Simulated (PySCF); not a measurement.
# GeF₄: fields and orbitals

For GeF₄, the scripts below analyse its density (charges, bond critical points, surface potential), see where an electron leaves and enters and measure its response to a uniform field.

Computed with PySCF 2.14.0. Level: levels as typed in each script, gas phase, geometry from GFN2-xTB.

### 1 Where the work starts

SMILES `F[Ge](F)(F)F`, 5 atoms, charge 0, spin multiplicity 1.

Bond lengths: F1–Ge2 1.673 Å, Ge2–F3 1.673 Å, Ge2–F4 1.673 Å, Ge2–F5 1.673 Å. Angles: F1–Ge2–F3 109.5°, F1–Ge2–F4 109.5°, F1–Ge2–F5 109.4°, F3–Ge2–F4 109.5°, F3–Ge2–F5 109.5°, F4–Ge2–F5 109.5°.

Coordinates:

```xyz
5

F     0.3591    1.3181   -0.9658
Ge    0.0000   -0.0002    0.0000
F    -0.3592   -1.3178   -0.9657
F     1.3180   -0.3589    0.9658
F    -1.3181    0.3594    0.9658
```

### 2 Density, bond paths and surface potential (wB97X/def2-tzvp)

input.py reads:

```python
import numpy as np
from pyscf import gto, scf, dft
from pyscf.scf import atom_ks, atom_hf
from scipy.linalg import block_diag

def solve(mol, dm0=None, hcore=None):
    mf = (dft.UKS if mol.spin else dft.RKS)(mol, xc='wb97x')
    mf.grids.level = 3
    mf = mf.density_fit(auxbasis='def2-universal-jkfit')
    mf.conv_tol, mf.max_cycle = 1e-8, 80
    if hcore is not None:
        mf.get_hcore = lambda *args: hcore
    mf.kernel(dm0)
    if not mf.converged:
        mf = mf.newton().run(mf.mo_coeff, mf.mo_occ, max_cycle=30)
    assert mf.converged, 'SCF not converged'
    return mf

mol = gto.M(atom='''
F      0.35913     1.31810    -0.96582
Ge     0.00003    -0.00021    -0.00003
F     -0.35918    -1.31781    -0.96570
F      1.31802    -0.35889     0.96584
F     -1.31809     0.35936     0.96579
''', basis='def2-tzvp', charge=0, spin=0, verbose=4)
mf = solve(mol)
mf.analyze()
# spherically averaged free atoms, for the promolecule
atm = atom_ks.get_atm_nrks(mol, xc='wb97x')
pro = block_diag(*[(atm[a[0]][2] * atm[a[0]][3]) @ atm[a[0]][2].T for a in mol._atom])
np.savez('result.npz', e=mf.e_tot, c=mf.mo_coeff, occ=mf.mo_occ, eps=mf.mo_energy, pro=pro, dip=mf.dip_moment(verbose=0), s2=mf.spin_square()[0])
```

Command:

```console
OMP_NUM_THREADS=1 python input.py
```

What it wrote:

```text
[ENV] PYSCF_TMPDIR <dir>
[ENV] PYSCF_MAX_MEMORY 2200
[INPUT] verbose = 4
[INPUT] num. atoms = 5
[INPUT] num. electrons = 68
[INPUT] charge = 0
[INPUT] spin (= nelec alpha-beta = 2S) = 0
[INPUT] symmetry False subgroup None
[INPUT] Mole.unit = angstrom
[INPUT] Symbol           X                Y                Z      unit          X                Y                Z       unit  Magmom
[INPUT]  1 F      0.359130000000   1.318100000000  -0.965820000000 AA    0.678657343115   2.490848004789  -1.825135285627 Bohr   0.0
[INPUT]  2 Ge     0.000030000000  -0.000210000000  -0.000030000000 AA    0.000056691784  -0.000396842486  -0.000056691784 Bohr   0.0
[INPUT]  3 F     -0.359180000000  -1.317810000000  -0.965700000000 AA   -0.678751829421  -2.490299984213  -1.824908518492 Bohr   0.0
[INPUT]  4 F      1.318020000000  -0.358890000000   0.965840000000 AA    2.490696826699  -0.678203808845   1.825173080150 Bohr   0.0
[INPUT]  5 F     -1.318090000000   0.359360000000   0.965790000000 AA   -2.490829107528   0.679091980124   1.825078593844 Bohr   0.0

nuclear repulsion = 458.524234884129
number of shells = 60
number of NR pGTOs = 284
number of NR cGTOs = 172
basis = def2-tzvp
ecp = {}

******** <class 'pyscf.df.df_jk.DFRKS'> ********
method = DFRKS
initial guess = minao
damping factor = 0
level_shift factor = 0
DIIS = <class 'pyscf.scf.diis.CDIIS'>
diis_start_cycle = 1
diis_space = 8
diis_damp = 0
SCF conv_tol = 1e-08
SCF conv_tol_grad = None
SCF max_cycles = 80
direct_scf = False
XC library pyscf.dft.libxc version 7.0.0
    S. Lehtola, C. Steigemann, M. J.T. Oliveira, and M. A.L. Marques.,  SoftwareX 7, 1–5 (2018)
XC functionals = wb97x
    J.-D. Chai and M. Head-Gordon.,  J. Chem. Phys. 128, 084106 (2008)
radial grids:
    Treutler-Ahlrichs [JCP 102, 346 (1995); DOI:10.1063/1.469408] (M4) radial grids

becke partition: Becke, JCP 88, 2547 (1988); DOI:10.1063/1.454033
pruning grids: <function nwchem_prune at 0x7c9f22c67600>
grids dens level: 3
symmetrized grids: False
atomic radii adjust function: <function treutler_atomic_radii_adjust at 0x7c9f22c67ba0>
small_rho_cutoff = 0
Set gradient conv threshold to 0.0001
Initial guess from minao.
tot grids = 77688
******** <class 'pyscf.df.df.DF'> ********
auxbasis = def2-universal-jkfit
******** <class 'pyscf.df.df.DF'> ********
auxbasis = auxmol.basis = def2-universal-jkfit
init E= -2476.3286109294
  HOMO = -0.578976977636258  LUMO = -0.0733635402486001  gap/eV = 13.75844
cycle= 1 E= -2476.46103087112  delta_E= -0.132  |g|= 1.24  |ddm|= 2.13
  HOMO = -0.478554158831643  LUMO = 0.018656696107989  gap/eV = 13.52980
cycle= 2 E= -2476.41606137028  delta_E= 0.045  |g|= 1.51  |ddm|= 1.25
  HOMO = -0.567145322195763  LUMO = 0.0177506540897241  gap/eV = 15.91583
cycle= 3 E= -2476.66984333945  delta_E= -0.254  |g|= 0.0459  |ddm|=  0.6
  HOMO = -0.560058752797743  LUMO = 0.0318811510098556  gap/eV = 16.10751
cycle= 4 E= -2476.67020459166  delta_E= -0.000361  |g|= 0.0087  |ddm|= 0.0377
  HOMO = -0.561362753589429  LUMO = 0.0312277159983978  gap/eV = 16.12521
cycle= 5 E= -2476.67022690886  delta_E= -2.23e-05  |g|= 0.00219  |ddm|= 0.0125
  HOMO = -0.561151033683644  LUMO = 0.0312850079659484  gap/eV = 16.12101
cycle= 6 E= -2476.67022774592  delta_E= -8.37e-07  |g|= 0.00116  |ddm|= 0.00229
  HOMO = -0.561243302566343  LUMO = 0.0312221958499777  gap/eV = 16.12181
cycle= 7 E= -2476.67022787416  delta_E= -1.28e-07  |g|= 0.00011  |ddm|= 0.000715
  HOMO = -0.56123347569303  LUMO = 0.0312246812301424  gap/eV = 16.12161
cycle= 8 E= -2476.67022787728  delta_E= -3.12e-09  |g|= 4.05e-05  |ddm|= 0.000172
  HOMO = -0.561239041166591  LUMO = 0.031224453560732  gap/eV = 16.12175
Extra cycle  E= -2476.67022787721  delta_E= 6.82e-11  |g|= 4.82e-05  |ddm|= 3.34e-05
converged SCF energy = -2476.67022787721
**** SCF Summaries ****
Total Energy =                       -2476.670227877209982
Nuclear Repulsion Energy =             458.524234884129157
One-electron Energy =                -4364.665396427976702
Two-electron Energy =                 1429.470933666637166
Two-electron Coulomb Energy =         1550.590938321006206
DFT Exchange-Correlation Energy =     -121.120004654369083
HOMO-LUMO gap [eV] =                    16.121752857783424
**** MO energy ****
MO #1   energy= -398.672363320036  occ= 2
MO #2   energy= -49.9166078823921  occ= 2
MO #3   energy= -44.4387164534028  occ= 2
MO #4   energy= -44.438713968665   occ= 2
MO #5   energy= -44.4387103293367  occ= 2
MO #6   energy= -24.7742772141008  occ= 2
MO #7   energy= -24.7742144522987  occ= 2
MO #8   energy= -24.7741500424569  occ= 2
MO #9   energy= -24.7741268331124  occ= 2
MO #10  energy= -6.44313389194674  occ= 2
MO #11  energy= -4.61850467453781  occ= 2
MO #12  energy= -4.61850260153965  occ= 2
MO #13  energy= -4.61849984609975  occ= 2
MO #14  energy= -1.47351205047187  occ= 2
MO #15  energy= -1.473457483108    occ= 2
MO #16  energy= -1.47343303624603  occ= 2
MO #17  energy= -1.44852857603475  occ= 2
MO #18  energy= -1.44852800402496  occ= 2
MO #19  energy= -1.37222724020911  occ= 2
MO #20  energy= -1.31547609160897  occ= 2
MO #21  energy= -1.31540213784545  occ= 2
MO #22  energy= -1.31534444755161  occ= 2
MO #23  energy= -0.748977696518587 occ= 2
MO #24  energy= -0.647892144126854 occ= 2
MO #25  energy= -0.647855178330321 occ= 2
MO #26  energy= -0.647824882615318 occ= 2
MO #27  energy= -0.58827261516609  occ= 2
MO #28  energy= -0.588264473922225 occ= 2
MO #29  energy= -0.575714024601567 occ= 2
MO #30  energy= -0.57570300080823  occ= 2
MO #31  energy= -0.575691294264733 occ= 2
MO #32  energy= -0.56132368401374  occ= 2
MO #33  energy= -0.561291046411969 occ= 2
MO #34  energy= -0.561239041166591 occ= 2
MO #35  energy= 0.031224453560732  occ= 0
MO #36  energy= 0.153125412528906  occ= 0
MO #37  energy= 0.153204193722491  occ= 0
MO #38  energy= 0.153258928383599  occ= 0
MO #39  energy= 0.284794215581914  occ= 0
MO #40  energy= 0.325138370722515  occ= 0
MO #41  energy= 0.325154351971714  occ= 0
MO #42  energy= 0.325172669363671  occ= 0
MO #43  energy= 0.394628106567454  occ= 0
MO #44  energy= 0.394693569137868  occ= 0
MO #45  energy= 0.455406348258908  occ= 0
MO #46  energy= 0.455495110949507  occ= 0
MO #47  energy= 0.45562755818668   occ= 0
MO #48  energy= 0.622100598908965  occ= 0
MO #49  energy= 0.64715820903897   occ= 0
MO #50  energy= 0.647181799046279  occ= 0
MO #51  energy= 0.647189043253091  occ= 0
MO #52  energy= 0.726785902395931  occ= 0
MO #53  energy= 0.726817317692783  occ= 0
MO #54  energy= 0.726857511178982  occ= 0
MO #55  energy= 0.768443797290758  occ= 0
MO #56  energy= 0.768446438519657  occ= 0
MO #57  energy= 0.821758343391693  occ= 0
MO #58  energy= 0.821777351126027  occ= 0
MO #59  energy= 0.821819888147864  occ= 0
MO #60  energy= 1.01025783458674   occ= 0
MO #61  energy= 1.01031917131064   occ= 0
MO #62  energy= 1.05519316190569   occ= 0
MO #63  energy= 1.05522939511927   occ= 0
MO #64  energy= 1.05524286290206   occ= 0
MO #65  energy= 1.07543107182253   occ= 0
...
pop of  2 F 4px           0.00027
pop of  2 F 4py           0.00074
pop of  2 F 4pz           0.00051
pop of  2 F 3dxy          0.00142
pop of  2 F 3dyz          0.00299
pop of  2 F 3dz^2         0.00126
pop of  2 F 3dxz          0.00080
pop of  2 F 3dx2-y2       0.00173
pop of  2 F 4dxy          0.00020
pop of  2 F 4dyz          0.00052
pop of  2 F 4dz^2         0.00016
pop of  2 F 4dxz          0.00012
pop of  2 F 4dx2-y2       0.00028
pop of  2 F 4f-3          0.00003
pop of  2 F 4f-2          0.00005
pop of  2 F 4f-1          0.00006
pop of  2 F 4f+0          0.00003
pop of  2 F 4f+1          0.00001
pop of  2 F 4f+2          0.00007
pop of  2 F 4f+3          0.00003
pop of  3 F 1s            1.99997
pop of  3 F 2s            1.85440
pop of  3 F 3s            0.00218
pop of  3 F 4s            0.00043
pop of  3 F 5s            0.00004
pop of  3 F 2px           1.80870
pop of  3 F 2py           1.92335
pop of  3 F 2pz           1.86603
pop of  3 F 3px           0.00059
pop of  3 F 3py           0.00106
pop of  3 F 3pz           0.00083
pop of  3 F 4px           0.00074
pop of  3 F 4py           0.00027
pop of  3 F 4pz           0.00051
pop of  3 F 3dxy          0.00142
pop of  3 F 3dyz          0.00080
pop of  3 F 3dz^2         0.00126
pop of  3 F 3dxz          0.00299
pop of  3 F 3dx2-y2       0.00173
pop of  3 F 4dxy          0.00020
pop of  3 F 4dyz          0.00012
pop of  3 F 4dz^2         0.00016
pop of  3 F 4dxz          0.00052
pop of  3 F 4dx2-y2       0.00028
pop of  3 F 4f-3          0.00003
pop of  3 F 4f-2          0.00005
pop of  3 F 4f-1          0.00001
pop of  3 F 4f+0          0.00003
pop of  3 F 4f+1          0.00006
pop of  3 F 4f+2          0.00007
pop of  3 F 4f+3          0.00003
pop of  4 F 1s            1.99997
pop of  4 F 2s            1.85447
pop of  4 F 3s            0.00218
pop of  4 F 4s            0.00043
pop of  4 F 5s            0.00004
pop of  4 F 2px           1.80871
pop of  4 F 2py           1.92331
pop of  4 F 2pz           1.86607
pop of  4 F 3px           0.00059
pop of  4 F 3py           0.00106
pop of  4 F 3pz           0.00083
pop of  4 F 4px           0.00074
pop of  4 F 4py           0.00027
pop of  4 F 4pz           0.00051
pop of  4 F 3dxy          0.00142
pop of  4 F 3dyz          0.00080
pop of  4 F 3dz^2         0.00126
pop of  4 F 3dxz          0.00298
pop of  4 F 3dx2-y2       0.00173
pop of  4 F 4dxy          0.00020
pop of  4 F 4dyz          0.00012
pop of  4 F 4dz^2         0.00016
pop of  4 F 4dxz          0.00052
pop of  4 F 4dx2-y2       0.00028
pop of  4 F 4f-3          0.00003
pop of  4 F 4f-2          0.00005
pop of  4 F 4f-1          0.00001
pop of  4 F 4f+0          0.00003
pop of  4 F 4f+1          0.00006
pop of  4 F 4f+2          0.00007
pop of  4 F 4f+3          0.00003
 ** Mulliken atomic charges  **
charge of    0F =     -0.46894
charge of    1Ge =      1.87549
charge of    2F =     -0.46878
charge of    3F =     -0.46885
charge of    4F =     -0.46892
Dipole moment(X, Y, Z, Debye):  0.00071, -0.00473, -0.00086
Spherically averaged atomic KS for {'Ge', 'F'}

******** <class 'pyscf.scf.atom_ks.AtomSphAverageRKS'> ********
method = AtomSphAverageRKS
initial guess = vsap
damping factor = 0
level_shift factor = 0
diis_start_cycle = 1
diis_space = 12
SCF conv_tol = 1e-09
SCF conv_tol_grad = None
SCF max_cycles = 50
direct_scf = True
direct_scf_tol = 1e-13
XC library pyscf.dft.libxc version 7.0.0
    S. Lehtola, C. Steigemann, M. J.T. Oliveira, and M. A.L. Marques.,  SoftwareX 7, 1–5 (2018)
XC functionals = wb97x
    J.-D. Chai and M. Head-Gordon.,  J. Chem. Phys. 128, 084106 (2008)
radial grids:
    Treutler-Ahlrichs [JCP 102, 346 (1995); DOI:10.1063/1.469408] (M4) radial grids

becke partition: Becke, JCP 88, 2547 (1988); DOI:10.1063/1.454033
pruning grids: <function nwchem_prune at 0x7c9f22c67600>
grids dens level: 3
symmetrized grids: False
atomic radii adjust function: <function treutler_atomic_radii_adjust at 0x7c9f22c67ba0>
User specified grid scheme (100, 434)
small_rho_cutoff = 0
Set gradient conv threshold to 3.16228e-05
tot grids = 25232
init E= 358.962609767467
cycle= 1 E= 358.95846075984  delta_E= -0.00415  |g|=    0  |ddm|= 0.0981
cycle= 2 E= 358.958223221418  delta_E= -0.000238  |g|=    0  |ddm|= 0.0403
cycle= 3 E= 358.957869324171  delta_E= -0.000354  |g|=    0  |ddm|= 0.0215
cycle= 4 E= 358.957866008968  delta_E= -3.32e-06  |g|=    0  |ddm|= 0.00504
cycle= 5 E= 358.957860751228  delta_E= -5.26e-06  |g|=    0  |ddm|= 0.00256
cycle= 6 E= 358.957860712677  delta_E= -3.86e-08  |g|=    0  |ddm|= 0.000549
cycle= 7 E= 358.957860651147  delta_E= -6.15e-08  |g|=    0  |ddm|= 0.000277
cycle= 8 E= 358.957860650708  delta_E= -4.39e-10  |g|=    0  |ddm|= 5.88e-05
Extra cycle  E= 358.957860650436  delta_E= -2.72e-10  |g|=    0  |ddm|= 4.65e-05
Atomic HF for atom  F  converged. SCF energy = 358.957860650436

******** <class 'pyscf.scf.atom_ks.AtomSphAverageRKS'> ********
method = AtomSphAverageRKS
initial guess = vsap
damping factor = 0
level_shift factor = 0
diis_start_cycle = 1
diis_space = 12
SCF conv_tol = 1e-09
SCF conv_tol_grad = None
SCF max_cycles = 50
direct_scf = True
direct_scf_tol = 1e-13
XC library pyscf.dft.libxc version 7.0.0
    S. Lehtola, C. Steigemann, M. J.T. Oliveira, and M. A.L. Marques.,  SoftwareX 7, 1–5 (2018)
XC functionals = wb97x
    J.-D. Chai and M. Head-Gordon.,  J. Chem. Phys. 128, 084106 (2008)
radial grids:
    Treutler-Ahlrichs [JCP 102, 346 (1995); DOI:10.1063/1.469408] (M4) radial grids

becke partition: Becke, JCP 88, 2547 (1988); DOI:10.1063/1.454033
pruning grids: <function nwchem_prune at 0x7c9f22c67600>
grids dens level: 3
symmetrized grids: False
atomic radii adjust function: <function treutler_atomic_radii_adjust at 0x7c9f22c67ba0>
User specified grid scheme (100, 434)
small_rho_cutoff = 0
Set gradient conv threshold to 3.16228e-05
tot grids = 22928
init E= -1618.22998529396
cycle= 1 E= -1618.23563124957  delta_E= -0.00565  |g|=    0  |ddm|= 0.388
cycle= 2 E= -1618.2333007642  delta_E= 0.00233  |g|=    0  |ddm|= 0.429
cycle= 3 E= -1618.26054416386  delta_E= -0.0272  |g|=    0  |ddm|= 0.212
cycle= 4 E= -1618.26054543027  delta_E= -1.27e-06  |g|=    0  |ddm|= 0.00659
cycle= 5 E= -1618.26055146938  delta_E= -6.04e-06  |g|=    0  |ddm|= 0.00366
cycle= 6 E= -1618.26055147289  delta_E= -3.51e-09  |g|=    0  |ddm|= 0.000836
cycle= 7 E= -1618.26055155885  delta_E= -8.6e-08  |g|=    0  |ddm|= 0.000419
cycle= 8 E= -1618.26055155892  delta_E= -6.59e-11  |g|=    0  |ddm|= 3.31e-05
Extra cycle  E= -1618.26055155892  delta_E=    0  |g|=    0  |ddm|= 2.42e-05
Atomic HF for atom  Ge  converged. SCF energy = -1618.26055155892
```

Wall time 7.2 s (1 thread of AMD EPYC 9R45 (Zen 5), shared host); peak memory 0.65 GiB.

The free atoms at the end serve only for the promolecule density; their printed energies are not used.

### 3 Post-processing

Deformation density: the molecule less spherical free atoms.

Ge2–F3, Ge2–F4, Ge2–F5 and F1–Ge2: +0.06 e/Å³ at the bond critical point (bond length 1.67 Å, Mayer order 1.1). In all, 1.3 electrons are displaced relative to the promolecule. A small or negative value marks a very polar bond or one between electron-rich atoms, whose free-atom densities already overlap strongly.

The highest Hirshfeld charge is on Ge2 (+0.78 e), the lowest on F1, F3, F4 and F5 (−0.19 e).

```tsv
atom	charge (e)
F1	−0.19
Ge2	+0.78
F3	−0.19
F4	−0.19
F5	−0.19
```

Topology of the density (QTAIM).

5 nuclei, 4 bond, 0 ring and 0 cage critical points: 5 − 4 + 0 − 0 = 1, as the Poincaré–Hopf relation requires.

| bond | length (Å) | ρ (a.u.) | ∇²ρ (a.u.) | ε | H (a.u.) |
| --- | --- | --- | --- | --- | --- |
| Ge2–F3 (×4) | 1.673 | 0.168 | +1.05 | 0.00 | −0.065 |

Polar or intermediate (positive Laplacian, negative energy density H): ρ = 0.168, ∇²ρ = +1.05, H = −0.065 a.u.

On the 0.001 a.u. surface of the density.

Highest: 2.01 V, over the middle of F1, Ge2, F3 and F4, about 2.0 Å from them, and at symmetry-equivalent points. Lowest: −0.35 V, 1.6 Å from F5, and at symmetry-equivalent points.

About 78 Å³; the dipole moment is 0.0 D.

(Part 1 of 3 ends here.)
